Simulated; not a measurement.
# CH₅AlSSi: single points with varied inputs

Aim: run CH₅AlSSi under a spread of inputs, and see what each costs and gives.

Program: an electronic-structure code, Gaussian basis. Level of theory: the settings change from run to run. These are calculated values, not measurements.

### 1 The molecule

An earlier PBE0-D4 in a triple-zeta def2 set relaxation fixed the geometry.

9 atoms, charge 0, spin multiplicity 1.

Atoms are counted from 1 here; the program's logs count them from 0.

Bond lengths: C1–Al2 1.959 Å, C1–S4 1.851 Å, C1–H5 1.087 Å, C1–H6 1.090 Å, Al2–Si3 2.372 Å, Al2–S4 2.472 Å, Al2–H7 1.581 Å, Si3–S4 2.211 Å, Si3–H8 1.487 Å, Si3–H9 1.490 Å. Angles: Al2–C1–S4 80.8°, Al2–C1–H5 123.2°, Al2–C1–H6 118.3°, S4–C1–H5 110.7°, S4–C1–H6 107.7°, H5–C1–H6 110.5°, C1–Al2–Si3 85.8°, C1–Al2–S4 47.7°, C1–Al2–H7 129.9°, Si3–Al2–S4 54.3°, Si3–Al2–H7 136.9°, S4–Al2–H7 128.6°, Al2–Si3–S4 65.2°, Al2–Si3–H8 125.0°, Al2–Si3–H9 125.9°, S4–Si3–H8 106.6°, S4–Si3–H9 110.2°, H8–Si3–H9 108.3° and more.

Coordinates:

```xyz
9
charge 0, multiplicity 1
C    -0.7663    0.7484   -0.9492
Al    1.0970    0.1855   -0.7308
Si    0.3021   -1.1496    1.0614
S    -0.6447    0.8412    0.8958
H    -1.5613    0.0703   -1.2491
H    -0.9617    1.7548   -1.3200
H     2.4356    0.9408   -1.1011
H     0.9176   -1.2175    2.4137
H    -0.7299   -2.2201    0.9622
```

### 2 MP2/ANO-RCC-VTZP

Options: atoms shaken by 0.08 Å, the search for lower states set to full.

in.yaml reads:

```yaml
crystal:
  periodic: [false, false, false]
  atoms:
    - {symbol: C, position_ang: [-0.818322, 0.755836, -1.014100]}
    - {symbol: Al, position_ang: [1.306927, 0.106474, -0.905579]}
    - {symbol: Si, position_ang: [0.241632, -1.255555, 1.064545]}
    - {symbol: S, position_ang: [-0.662238, 0.768447, 0.937092]}
    - {symbol: H, position_ang: [-1.485608, -0.051359, -1.348677]}
    - {symbol: H, position_ang: [-1.063453, 1.787901, -1.285460]}
    - {symbol: H, position_ang: [2.396049, 0.986481, -1.122323]}
    - {symbol: H, position_ang: [0.931565, -1.215762, 2.422650]}
    - {symbol: H, position_ang: [-0.770295, -2.253425, 1.012664]}
basis:
  gaussian: {orbitals: ANO-RCC-VTZP}
hamiltonian: {xc: {name: HF}}
correlation: {method: mp2}
scf: {lower_state_search: full}
output: {forces: true}
```

Started as:

```sh
dft run in.yaml --threads 2 --pin off --events-out ev --progress --plain --max-ram 4352MiB
```

Output (excerpt; [...] marks lines left out):

```text
Functional definition: HF
  name "HF"
  cite "Fock, Z. Phys. 61, 126 (1930) doi:10.1007/BF01340294"
  parent pbe
[...]
1223 factors; integrals over basis functions are off by at most 1.1e-3 eV
[...]
mean field -26430.80213063 eV, -971.3140628595 hartree, gradient 2.7e-6 eV, S^2 0.000000; 0 other end points of the search recorded, 0 dependent functions left out
16 core orbitals not correlated: weight in the atoms' cores, before any rotation towards them, 1.000 or more for the frozen orbitals, at most 0.000 for the correlated occupied ones
reference -26430.80213063 eV, -971.3140628595 hartree; 11, 11 occupied and 175, 175 virtual orbitals, 1223 factors
second order -14.99394049 eV of doubles, -0.00000000 eV of singles
[...]
Total energy: -26445.79607112 eV, -971.8650800092 hartree
Relativity: scalar
Atom 0 at    -0.818322     0.755836    -1.014100 Å, force     2.140120    -0.855568     1.239831 eV/Å
Atom 1 at     1.306927     0.106474    -0.905579 Å, force    -5.264549    -1.623844     1.648922 eV/Å
Atom 2 at     0.241632    -1.255555     1.064545 Å, force     1.715038     2.288631    -0.229136 eV/Å
Atom 3 at    -0.662238     0.768447     0.937092 Å, force     0.160714    -0.495781    -1.581181 eV/Å
Atom 4 at    -1.485608    -0.051359    -1.348677 Å, force    -0.057561     0.691789     0.230069 eV/Å
Atom 5 at    -1.063453     1.787901    -1.285460 Å, force    -0.110998    -0.459368    -0.134013 eV/Å
Atom 6 at     2.396049     0.986481    -1.122323 Å, force     2.508131     1.667782    -0.449587 eV/Å
Atom 7 at     0.931565    -1.215762     2.422650 Å, force    -0.383389    -0.284742    -0.634873 eV/Å
Atom 8 at    -0.770295    -2.253425     1.012664 Å, force    -0.707506    -0.928900    -0.090032 eV/Å
Dipole moment:     0.234356    -0.263556    -0.375756 e Å
```

Wall time 43 s (2 threads of Intel Xeon Platinum 8259CL at 2.50GHz, shared host); peak memory 0.66 GiB.

Largest force 5.751 eV/Å, dipole 2.48 D.

### 3 PBEsol/aug-cc-pVTZ

This run has a point charge of 0.50 e beside it, D3(BJ) dispersion, the search for lower states set to light.

in.yaml reads:

```yaml
crystal:
  periodic: [false, false, false]
  atoms:
    - {symbol: C, position_ang: [-0.766257, 0.748388, -0.949201]}
    - {symbol: Al, position_ang: [1.097038, 0.185469, -0.730846]}
    - {symbol: Si, position_ang: [0.302127, -1.149582, 1.061428]}
    - {symbol: S, position_ang: [-0.644680, 0.841198, 0.895828]}
    - {symbol: H, position_ang: [-1.561327, 0.070285, -1.249104]}
    - {symbol: H, position_ang: [-0.961732, 1.754815, -1.319969]}
    - {symbol: H, position_ang: [2.435642, 0.940774, -1.101058]}
    - {symbol: H, position_ang: [0.917565, -1.217464, 2.413681]}
    - {symbol: H, position_ang: [-0.729875, -2.220084, 0.962240]}
basis:
  gaussian: {orbitals: aug-cc-pVTZ, point_charges: [{charge: 0.50, position_ang: [7.428, -0.845, -0.457]}]}
hamiltonian: {xc: {name: PBEsol}, dispersion: d3bj}
scf: {lower_state_search: light}
output: {forces: true}
```

Same command.

Output (excerpt; [...] marks lines left out):

```text
Functional definition: PBEsol
  name "PBEsol"
  cite "Perdew et al., Phys. Rev. Lett. 100, 136406 (2008) doi:10.1103/PhysRevLett.100.136406"
  cite "Perdew, Burke & Ernzerhof, Phys. Rev. Lett. 77, 3865 (1996) doi:10.1103/PhysRevLett.77.3865"
  parent pbesol
[...]
1540 factors; their error is unknown
[...]
mean field -26365.97150260 eV, -968.9315812230 hartree, gradient 2.4e-5 eV, S^2 0.000000; 0 other end points of the search recorded, 0 dependent functions left out
[...]
reference -26365.97157874 eV, -968.9315840212 hartree; 27, 27 occupied and 284, 284 virtual orbitals, 1540 factors
Total energy: -26366.07793793 eV, -968.9354926494 hartree
Atom 0 at    -0.766257     0.748388    -0.949201 Å, force     0.117448    -0.048817     0.051254 eV/Å
Atom 1 at     1.097038     0.185469    -0.730846 Å, force    -0.107560    -0.113092    -0.046867 eV/Å
Atom 2 at     0.302127    -1.149582     1.061428 Å, force     0.104623    -0.040497    -0.129339 eV/Å
Atom 3 at    -0.644680     0.841198     0.895828 Å, force    -0.006155     0.179153     0.128907 eV/Å
Atom 4 at    -1.561327     0.070285    -1.249104 Å, force    -0.216168    -0.217659    -0.099418 eV/Å
Atom 5 at    -0.961732     1.754815    -1.319969 Å, force    -0.049490     0.293966    -0.107009 eV/Å
Atom 6 at     2.435642     0.940774    -1.101058 Å, force     0.229865     0.116512    -0.021210 eV/Å
Atom 7 at     0.917565    -1.217464     2.413681 Å, force     0.105634    -0.001037     0.248388 eV/Å
Atom 8 at    -0.729875    -2.220084     0.962240 Å, force    -0.169679    -0.176306    -0.026048 eV/Å
Dipole moment:    -0.149213    -0.106965    -0.197565 e Å
```

Run time: 12 s. Hardware: 2 threads of Intel Xeon Platinum 8259CL at 2.50GHz, shared host; peak memory 0.53 GiB.

Largest force 0.322 eV/Å, dipole 1.30 D.

### 4 r2SCAN/def2-SVP

This run has D4 dispersion, high accuracy.

Changes to in.yaml since step 3:

```diff
@@ -13,5 +13,4 @@
 basis:
-  gaussian: {orbitals: aug-cc-pVTZ, point_charges: [{charge: 0.50, position_ang: [7.428, -0.845, -0.457]}]}
-hamiltonian: {xc: {name: PBEsol}, dispersion: d3bj}
-scf: {lower_state_search: light}
-output: {forces: true}
+  gaussian: {orbitals: def2-SVP}
+hamiltonian: {xc: {name: r2SCAN}, dispersion: d4}
+accuracy: high
```

Launched as before.

Output:

```text
Functional definition: r2SCAN
  name "r2SCAN"
  cite "Furness, Kaplan, Ning, Perdew & Sun, J. Phys. Chem. Lett. 11, 8208 (2020) doi:10.1021/acs.jpclett.0c02405"
  cite "Furness, Kaplan, Ning, Perdew & Sun, J. Phys. Chem. Lett. 11, 9248 (2020) doi:10.1021/acs.jpclett.0c03077"
  parent r2scan
  parameter k0 = 0.174
  parameter k1 = 0.065
  parameter a1 = 4.9479
  exchange = r2scan_x(k0 = k0, k1 = k1, a1 = a1)
  correlation = r2scan_c
2037 factors; integrals over basis functions are off by at most 4.0e-9 eV
mean field evaluation 1: about -26411.1525 eV, gradient 4.7e1 eV
mean field evaluation 2: about -26398.7999 eV, gradient 7.4e1 eV
mean field evaluation 4: about -26416.8074 eV, gradient 4.5e0 eV
mean field evaluation 8: about -26416.8715 eV, gradient 5.1e-1 eV
mean field evaluation 16: about -26416.8725 eV, gradient 3.4e-5 eV
mean field -26416.87249142 eV, -970.8021580603 hartree, gradient 2.5e-8 eV, S^2 0.000000; 0 other end points of the search recorded, 0 dependent functions left out
reference -26416.87249227 eV, -970.8021580918 hartree; 27, 27 occupied and 66, 66 virtual orbitals, 2037 factors
Total energy: -26416.92735434 eV, -970.8041742356 hartree
```

Wall time 10 s (2 threads of Intel Xeon Platinum 8259CL at 2.50GHz, shared host).

### 5 B3LYP/6-31++G**

This run has multiplicity 3, density fitting with def2-universal-jkfit, D3(BJ) with three-body dispersion.

Changes to in.yaml since step 4:

```diff
@@ -13,4 +13,4 @@
 basis:
-  gaussian: {orbitals: def2-SVP}
-hamiltonian: {xc: {name: r2SCAN}, dispersion: d4}
-accuracy: high
+  gaussian: {orbitals: "6-31++G**", fitting: {mean_field: def2-universal-jkfit}}
+magnetization: {spin_polarized: true, initial_magnetization: 2}
+hamiltonian: {xc: {name: B3LYP}, dispersion: d3bjatm}
```

Same command.

Output (excerpt; [...] marks lines left out):

```text
Functional definition: B3LYP
  name "B3LYP"
  cite "Stephens, Devlin, Chabalowski & Frisch, J. Phys. Chem. 98, 11623 (1994) doi:10.1021/j100096a001"
  cite "Becke, Phys. Rev. A 38, 3098 (1988) doi:10.1103/PhysRevA.38.3098"
  cite "Lee, Yang & Parr, Phys. Rev. B 37, 785 (1988) doi:10.1103/PhysRevB.37.785"
  cite "Vosko, Wilk & Nusair, Can. J. Phys. 58, 1200 (1980) doi:10.1139/p80-159"
[...]
549 factors; integrals over basis functions are off by at most 3.6e-1 eV
[...]
mean field -26424.92882928 eV, -971.0982230159 hartree, gradient 6.1e-6 eV, S^2 2.004377; 8 other end points of the search recorded, 0 dependent functions left out
reference -26424.92916341 eV, -971.0982352948 hartree; 28, 26 occupied and 90, 92 virtual orbitals, 549 factors
Total energy: -26425.39710490 eV, -971.1154318276 hartree
```

Wall time 13 s (2 threads of Intel Xeon Platinum 8259CL at 2.50GHz, shared host).

⟨S²⟩ 2.004.

### 6 wB97/ANO-RCC-VTZP

Options: the search for lower states set to full.

Changes to in.yaml since step 5:

```diff
@@ -13,4 +13,4 @@
 basis:
-  gaussian: {orbitals: "6-31++G**", fitting: {mean_field: def2-universal-jkfit}}
-magnetization: {spin_polarized: true, initial_magnetization: 2}
-hamiltonian: {xc: {name: B3LYP}, dispersion: d3bjatm}
+  gaussian: {orbitals: ANO-RCC-VTZP}
+hamiltonian: {xc: {name: wB97}}
+scf: {lower_state_search: full}
```

Same command.

Output (excerpt; [...] marks lines left out):

```text
Functional definition: wB97
  name "wB97"
  cite "Chai & Head-Gordon, J. Chem. Phys. 128, 084106 (2008) doi:10.1063/1.2834918"
  cite "Becke, J. Chem. Phys. 107, 8554 (1997) doi:10.1063/1.475007"
[...]
  # The coefficients of nought are those of the uniform gas.
[...]
      + integral(e_c_pw_opposite_spin*poly(b97_u_opposite, 1, cos1, cos2, cos3, cos4))
1538 factors; their error is unknown
558 factors; integrals over basis functions are off by at most 3.8e-5 eV
[...]
mean field -26488.11870717 eV, -973.4204081969 hartree, gradient 8.0e-5 eV, S^2 0.000000; 0 other end points of the search recorded, 0 dependent functions left out
reference -26488.11869036 eV, -973.4204075789 hartree; 27, 27 occupied and 175, 175 virtual orbitals, 1538 factors
Total energy: -26488.11869036 eV, -973.4204075789 hartree
Relativity: scalar
```

Run time: 24 s. Hardware: 2 threads of Intel Xeon Platinum 8259CL at 2.50GHz, shared host; peak memory 0.6 GiB.

[end of part 1 of 2]
